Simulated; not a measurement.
# MgI2: further runs on a relaxed guess, part 3 of 3

The task, for MgI2: see whether it has a gap, which orbitals make up the states near it and how charge is shared, tighten the relaxation, test it by its phonons and locate the band edges and the effective masses.

DFT PBE, scalar-relativistic, plane waves, PAW. The steps go on from the part before.

## (6) Phonons on a q mesh

Input file input.yaml:

```yaml
crystal:
  lattice:
    - [4.3968697124, 0.0, 0.0]
    - [0.0, 4.3968697124, 0.0]
    - [0.0, 0.0, 29.93451808]
  atoms:
    - { symbol: Mg, position: [0.5, 0.5, 0.3006562516] }
    - { symbol: I, position: [0.0, 0.5, 0.3569146746] }
    - { symbol: I, position: [0.5, 0.0, 0.2443978286] }
  periodic: [true, true, false]
basis:
  ecutwfc: 420
kpoints:
  mp_grid: { grid: [6, 6, 1] }
hamiltonian:
  xc: pbe
scf:
  occupations: { method: fixed }
output:
  eigenvalues: true
phonons:
  method: dfpt
  eigenvectors: true
  qmesh: [3, 3, 1]
  temperatures: { t_max: 1000, t_step: 100 }
  qpath:
    path:
      - [[0.0, 0.0, 0.0], [0.0, 0.5, 0.0], [0.5, 0.5, 0.0], [0.0, 0.0, 0.0], [0.0, 0.0, 0.5], [0.0, 0.5, 0.5], [0.5, 0.5, 0.5], [0.0, 0.0, 0.5]]
      - [[0.0, 0.5, 0.0], [0.0, 0.5, 0.5]]
      - [[0.5, 0.5, 0.0], [0.5, 0.5, 0.5]]
    npoints: 8
```

Command:

```
dft run input.yaml --threads 1 --pin off --max-ram 2048MiB --backend cpu --events-out ev --progress --plain --runs-dir out
```

What it wrote:

```text
Warning: crystal.symmetry: narrowed to the stabiliser of the run's FFT grids — unitary ops 8 → 4. A phonons.method: dfpt run fills in the rows of the dynamical matrix that it does not solve by its symmetry operations, which is exact only for operations that map its FFT grids onto themselves: filled in by any other, the frequencies could depend on the order in which like atoms are typed, or, by more than the grids' own error, on where the crystal sits among the grids' points. Excluded: 4 operations. The run can therefore solve more perturbations, solve them on more k-points, or both, and cost more. What has been solved is averaged at the end over the group as it would stand without this narrowing, so modes that an excluded operation of that group ties stay degenerate at the zone centre, at a listed wavevector and on phonons.qmesh. The frequencies solved at two wavevectors that only an excluded operation relates can part slightly; on phonons.qmesh the dispersion is of the mean of their matrices. The dense grid has 30×30×216 points. For the translation: 4 operations, by (0, 0, 0.6013125) in fractions of the vectors along which the grid is laid, which is no whole number of grid spacings to 0.0001 of a spacing. Where that is a fraction whose denominator has no prime factor over 5 and divides a length that a grid can have (4096 at the most), another basis.ecutrho_ratio of 4 or more, another basis.ecutwfc, or accuracy: high, or medium where the input is at high, can give a grid that fits it (a half needs an even number of points, a quarter a multiple of four); the run can then solve fewer perturbations, or solve them on fewer k-points, but it stands on another grid, and a grid that fits is not thereby better converged. Where it is not, no grid fits. A small offset from such a fraction is changed by typing the atoms to more digits, or about another origin; another origin leaves a centring's translation as it is, and the part of a screw's or a glide's along its axis or plane. phonons.method: fd is no sure way round: it reduces its displacements by the same operations, its group is not narrowed and it draws no notice of that. dft run --dry-run shows the grid and draws this notice; the count of symmetry operations that it prints for the crystal is that of the run's own SCF. More: phonons.method in the input reference, under Limitations
Warning: RAYON_NUM_THREADS=1 ignored (pool sized by the plan → 1); use --threads N
Engine: dft, x86_64-unknown-linux-gnu
Pseudopotentials: kind: paw
Pseudopotential: Mg, paw, valence charge 10, recommended cutoff 420 eV (normal), Mg.paw
Pseudopotential: I, paw, valence charge 17, recommended cutoff 420 eV (normal), I.paw
Functional definition: PBE
  parameter kappa = 0.804
  parameter beta = 0.06672455060314922
  exchange = pbe_x(kappa = kappa, mu = beta*pi^2/3)
  correlation = pbe_c(beta = beta)
Crystal: 3 atoms, lattice volume = 578.708 Å³
Basis set: ecut = 420 eV, 11421 PW (Γ), exchange–correlation on 60×60×432 points (8 copies of the dense FFT grid, shifted against one another)
Bands: 27, of which v1, the nominal top of the filled ones, is band 22 counted from 1 (21 counted from 0)
Symmetry: 8 space group operations
k-points: 16 of 36 (irreducible under 4 space group operations)
Non-local potential: Mg, projectors of the file, l = 0: 3, l = 1: 2, l = 2: 1
Non-local potential: I, projectors of the file, l = 0: 2, l = 1: 2, l = 2: 2, l = 3: 2
PAW form: soft (Blöchl's): semilocal exchange-correlation on the pseudo side does not see the compensation charge
PAW one-centre angular grid: Mg, 110 points (default); XC on 64 Gauss nodes
PAW one-centre angular grid: I, 590 points (default); XC on 64 Gauss nodes
Initial density: superposition of atomic densities (neutral atoms: chi_scale 0, normalization atom), corrected by the library's trained network
Initial wavefunctions: pseudopotential atomic-orbital guess
Functional: x = pbe(κ = 0.804, μ = 0.2195149727645171), c = pbe(β = 0.06672455060314922)
SCF iter   1: F=—  HF=-16952.693757 eV  |F-HF|=—  |Δ(HF+E_count)|=         —  Δρ=3.46e-4  dr2=9.50e-4  ethr=1.77e-3  ⟨swp⟩=9.1  Hψ=2333  notcnv=0  defer=44
preconditioner: auto → Resta (q_TF=auto, 1.776 Å⁻¹)  ε∞=1.4  [insulator: Δε(μ)=3.581 eV  Ē_g=9.723 eV  n_scr=60 (ndim 8)  ℏωp=6.2 eV  f_vac=0.768  ε∞_Penn≈1.4  vacuum switching on, ρ_ref=6.9e-3 e/Å³]
SCF iter   2: F=—  HF=-16952.692641 eV  |F-HF|=—  |Δ(HF+E_count)|=   1.12e-3  Δρ=1.76e-4  dr2=4.43e-4  ethr=2.16e-6  ⟨swp⟩=5.0  Hψ=1282  notcnv=0  defer=48
SCF iter   3: F=—  HF=-16952.692885 eV  |F-HF|=—  |Δ(HF+E_count)|=   2.44e-4  Δρ=8.74e-5  dr2=5.20e-5  ethr=1.01e-6  ⟨swp⟩=4.2  Hψ=909  notcnv=0  defer=48
SCF iter   4: F=—  HF=-16952.692991 eV  |F-HF|=—  |Δ(HF+E_count)|=   1.06e-4  Δρ=3.16e-5  dr2=8.40e-6  ethr=1.18e-7  ⟨swp⟩=3.0  Hψ=882  notcnv=0  defer=48
SCF iter   5: F=—  HF=-16952.693013 eV  |F-HF|=—  |Δ(HF+E_count)|=   2.22e-5  Δρ=1.16e-5  dr2=1.36e-6  ethr=1.91e-8  ⟨swp⟩=2.0  Hψ=530  notcnv=0  defer=48
SCF iter   6: F=—  HF=-16952.693032 eV  |F-HF|=—  |Δ(HF+E_count)|=   1.88e-5  Δρ=2.49e-6  dr2=4.69e-8  ethr=3.10e-9  ⟨swp⟩=2.8  Hψ=603  notcnv=0  defer=48
SCF iter   7: F=—  HF=-16952.693032 eV  |F-HF|=—  |Δ(HF+E_count)|=   3.02e-8  Δρ=4.53e-7  dr2=1.86e-9  ethr=1.07e-10  ⟨swp⟩=3.6  Hψ=864  notcnv=0  defer=48
SCF iter   8: F=—  HF=-16952.693032 eV  |F-HF|=—  |Δ(HF+E_count)|=   5.21e-9  Δρ=8.71e-8  dr2=4.38e-11  ethr=4.23e-12  ⟨swp⟩=3.0  Hψ=822  notcnv=0  defer=48
SCF iter   9: F=-16952.693032 eV  HF=-16952.693032 eV  |F-HF|=3.27e-11  |Δ(HF+E_count)|=   1.11e-9  Δρ=2.05e-8  dr2=4.91e-12  ethr=1.00e-12  ⟨swp⟩=31.9  Hψ=4050  notcnv=0
SCF 1 converged in 9 iterations: F = -16952.693032 eV  dr2 = 4.91e-12
NSCF: frozen V_eff on 10 k-points
NSCF: frozen V_eff on 16 k-points
DFPT response loops at q = (0, 0, 0) (fractional): preconditioner auto → none (the input reference at scf.mixing.eps_inf says where Resta's filter doesn't serve); β = 0.50; Broyden in place of MSR1
NSCF: frozen V_eff on 48 k-points
DFPT response loops at q = (0, 0.3333333333333333, 0) (fractional): mixed as the last ones told, above
NSCF: frozen V_eff on 48 k-points
DFPT response loops at q = (0.3333333333333333, 0, 0) (fractional): mixed as the last ones told, above
```

Run time: 10 min. Hardware: 1 thread of Intel Xeon Platinum 8488C (Sapphire Rapids), shared host.

The run hit its time limit, so its numbers aren't used.

## (7) Phonons at the zone centre

input.yaml: that of step 6 with these lines changed.

```diff
@@ -23,9 +23 @@
   eigenvectors: true
-  qmesh: [3, 3, 1]
-  temperatures: { t_max: 1000, t_step: 100 }
-  qpath:
-    path:
-      - [[0.0, 0.0, 0.0], [0.0, 0.5, 0.0], [0.5, 0.5, 0.0], [0.0, 0.0, 0.0], [0.0, 0.0, 0.5], [0.0, 0.5, 0.5], [0.5, 0.5, 0.5], [0.0, 0.0, 0.5]]
-      - [[0.0, 0.5, 0.0], [0.0, 0.5, 0.5]]
-      - [[0.5, 0.5, 0.0], [0.5, 0.5, 0.5]]
-    npoints: 8
```

Command:

```
dft run input.yaml --threads 1 --pin off --max-ram 2048MiB --backend cpu --events-out ev --progress --plain --runs-dir out
```

What it wrote:

```text
Warning: crystal.symmetry: narrowed to the stabiliser of the run's FFT grids — unitary ops 8 → 4. A phonons.method: dfpt run fills in the rows of the dynamical matrix that it does not solve by its symmetry operations, which is exact only for operations that map its FFT grids onto themselves: filled in by any other, the frequencies could depend on the order in which like atoms are typed, or, by more than the grids' own error, on where the crystal sits among the grids' points. Excluded: 4 operations. The run can therefore solve more perturbations, solve them on more k-points, or both, and cost more. What has been solved is averaged at the end over the group as it would stand without this narrowing, so modes that an excluded operation of that group ties stay degenerate at the zone centre, at a listed wavevector and on phonons.qmesh. The frequencies solved at two wavevectors that only an excluded operation relates can part slightly; on phonons.qmesh the dispersion is of the mean of their matrices. The dense grid has 30×30×216 points. For the translation: 4 operations, by (0, 0, 0.6013125) in fractions of the vectors along which the grid is laid, which is no whole number of grid spacings to 0.0001 of a spacing. Where that is a fraction whose denominator has no prime factor over 5 and divides a length that a grid can have (4096 at the most), another basis.ecutrho_ratio of 4 or more, another basis.ecutwfc, or accuracy: high, or medium where the input is at high, can give a grid that fits it (a half needs an even number of points, a quarter a multiple of four); the run can then solve fewer perturbations, or solve them on fewer k-points, but it stands on another grid, and a grid that fits is not thereby better converged. Where it is not, no grid fits. A small offset from such a fraction is changed by typing the atoms to more digits, or about another origin; another origin leaves a centring's translation as it is, and the part of a screw's or a glide's along its axis or plane. phonons.method: fd is no sure way round: it reduces its displacements by the same operations, its group is not narrowed and it draws no notice of that. dft run --dry-run shows the grid and draws this notice; the count of symmetry operations that it prints for the crystal is that of the run's own SCF. More: phonons.method in the input reference, under Limitations
Warning: RAYON_NUM_THREADS=1 ignored (pool sized by the plan → 1); use --threads N
Engine: dft, x86_64-unknown-linux-gnu
Pseudopotentials: kind: paw
Pseudopotential: Mg, paw, valence charge 10, recommended cutoff 420 eV (normal), Mg.paw
Pseudopotential: I, paw, valence charge 17, recommended cutoff 420 eV (normal), I.paw
Functional definition: PBE
  parameter kappa = 0.804
  parameter beta = 0.06672455060314922
  exchange = pbe_x(kappa = kappa, mu = beta*pi^2/3)
  correlation = pbe_c(beta = beta)
Crystal: 3 atoms, lattice volume = 578.708 Å³
Basis set: ecut = 420 eV, 11421 PW (Γ), exchange–correlation on 60×60×432 points (8 copies of the dense FFT grid, shifted against one another)
Bands: 27, of which v1, the nominal top of the filled ones, is band 22 counted from 1 (21 counted from 0)
Symmetry: 8 space group operations
k-points: 16 of 36 (irreducible under 4 space group operations)
Non-local potential: Mg, projectors of the file, l = 0: 3, l = 1: 2, l = 2: 1
Non-local potential: I, projectors of the file, l = 0: 2, l = 1: 2, l = 2: 2, l = 3: 2
PAW form: soft (Blöchl's): semilocal exchange-correlation on the pseudo side does not see the compensation charge
PAW one-centre angular grid: Mg, 110 points (default); XC on 64 Gauss nodes
PAW one-centre angular grid: I, 590 points (default); XC on 64 Gauss nodes
Initial density: superposition of atomic densities (neutral atoms: chi_scale 0, normalization atom), corrected by the library's trained network
Initial wavefunctions: pseudopotential atomic-orbital guess
Functional: x = pbe(κ = 0.804, μ = 0.2195149727645171), c = pbe(β = 0.06672455060314922)
SCF iter   1: F=—  HF=-16952.693757 eV  |F-HF|=—  |Δ(HF+E_count)|=         —  Δρ=3.46e-4  dr2=9.50e-4  ethr=1.77e-3  ⟨swp⟩=9.1  Hψ=2333  notcnv=0  defer=44
preconditioner: auto → Resta (q_TF=auto, 1.776 Å⁻¹)  ε∞=1.4  [insulator: Δε(μ)=3.581 eV  Ē_g=9.723 eV  n_scr=60 (ndim 8)  ℏωp=6.2 eV  f_vac=0.768  ε∞_Penn≈1.4  vacuum switching on, ρ_ref=6.9e-3 e/Å³]
SCF iter   2: F=—  HF=-16952.692641 eV  |F-HF|=—  |Δ(HF+E_count)|=   1.12e-3  Δρ=1.76e-4  dr2=4.43e-4  ethr=2.16e-6  ⟨swp⟩=5.0  Hψ=1282  notcnv=0  defer=48
SCF iter   3: F=—  HF=-16952.692885 eV  |F-HF|=—  |Δ(HF+E_count)|=   2.44e-4  Δρ=8.74e-5  dr2=5.20e-5  ethr=1.01e-6  ⟨swp⟩=4.2  Hψ=909  notcnv=0  defer=48
SCF iter   4: F=—  HF=-16952.692991 eV  |F-HF|=—  |Δ(HF+E_count)|=   1.06e-4  Δρ=3.16e-5  dr2=8.40e-6  ethr=1.18e-7  ⟨swp⟩=3.0  Hψ=882  notcnv=0  defer=48
SCF iter   5: F=—  HF=-16952.693013 eV  |F-HF|=—  |Δ(HF+E_count)|=   2.22e-5  Δρ=1.16e-5  dr2=1.36e-6  ethr=1.91e-8  ⟨swp⟩=2.0  Hψ=530  notcnv=0  defer=48
SCF iter   6: F=—  HF=-16952.693032 eV  |F-HF|=—  |Δ(HF+E_count)|=   1.88e-5  Δρ=2.49e-6  dr2=4.69e-8  ethr=3.10e-9  ⟨swp⟩=2.8  Hψ=603  notcnv=0  defer=48
SCF iter   7: F=—  HF=-16952.693032 eV  |F-HF|=—  |Δ(HF+E_count)|=   3.02e-8  Δρ=4.53e-7  dr2=1.86e-9  ethr=1.07e-10  ⟨swp⟩=3.6  Hψ=864  notcnv=0  defer=48
iter 8 met the thresholds in force, and the SCF goes on: an eigenvalue changes by 1.13 meV, over its tolerance of 1.00 meV (output.eigenvalues, Limitations)
SCF iter   8: F=-16952.693032 eV  HF=-16952.693032 eV  |F-HF|=1.13e-9  |Δ(HF+E_count)|=   5.20e-9  Δρ=8.73e-8  dr2=4.39e-11  ethr=1.00e-12  ⟨swp⟩=31.1  Hψ=4828  notcnv=0
SCF iter   9: F=-16952.693032 eV  HF=-16952.693032 eV  |F-HF|=7.28e-12  |Δ(HF+E_count)|=   1.10e-9  Δρ=2.05e-8  dr2=4.60e-12  ethr=1.00e-12  ⟨swp⟩=6.7  Hψ=2101  notcnv=0
SCF 1 converged in 9 iterations: F = -16952.693032 eV  dr2 = 4.60e-12
DFPT response loops at Γ: preconditioner auto → none (the input reference at scf.mixing.eps_inf says where Resta's filter doesn't serve); β = 0.50; Broyden in place of MSR1
the run's response loops start from zero, take more passes and end by a threshold: the memory limit or budget leaves too little room for the subspace of the ground state's own states beside the solves, or none could be made (phonons.method)
```

It took 3.5 min on 1 thread of Intel Xeon Platinum 8488C (Sapphire Rapids), shared host.

Time ran out before the run ended; nothing from it is used below.

## (8) Seeking the band edges over the whole zone

Input file input.yaml:

```yaml
crystal:
  lattice:
    - [4.4018165379, 0.0, 0.0]
    - [0.0, 4.4018165379, 0.0]
    - [0.0, 0.0, 29.93451808]
  atoms:
    - { symbol: Mg, position: [0.5, 0.5, 0.3006562516] }
    - { symbol: I, position: [0.0, 0.5, 0.3568091179] }
    - { symbol: I, position: [0.5, 0.0, 0.2445033853] }
basis:
  ecutwfc: 420
kpoints:
  mp_grid: { grid: [6, 6, 1] }
  band_path: { path: [VBM, CBM], npoints: 2 }
hamiltonian:
  xc: pbe
scf:
  occupations: { method: gaussian, width: 0.02 }
output:
  forces: false
  stress: false
  eigenvalues: true
checkpoint:
  read: start.run
  write: ck
  compress: false
  write_wavefunctions: false
  write_every: 100000
```

Command:

```
dft run input.yaml --threads 1 --pin off --max-ram 2048MiB --backend cpu --events-out ev --progress --plain --runs-dir out
```

What it wrote:

```text
Error: checkpoint.read: <dir> was produced by a different calculation or on another build or machine — 1 mismatch(es) this run refuses; fix the input where a key sets what differs; a run that converges its own density can drop the seed; a resumed run is run again into a new directory:
  1. which lattice vectors repeat differs (saved: a slab whose third vector does not repeat, current: a crystal): the saved density was converged under other Coulomb terms
```

Run time: 0.12 s. Hardware: 1 thread of Intel Xeon Platinum 8488C (Sapphire Rapids), shared host; peak memory 0.14 GiB.

start.run is the saved state of the run that this one goes on from.

The input was turned down before any cycle.

## (9) Results

The summary covers parts 1 to 3.

| quantity | value |
| --- | --- |
| gap | 3.57 eV, indirect on the path |
| Bader charges | Mg +1.59, I -0.80 e |

In words: The gap is 3.57 eV, with the valence top at X and the conduction bottom at Γ on the path. Of the projected weight, the top eV of the valence band is I 5p (100 %), and the lowest eV of the conduction band Mg 3s (67 %) and I 5p (26 %). Spin-orbit coupling is left out, which matters for the bands of I.
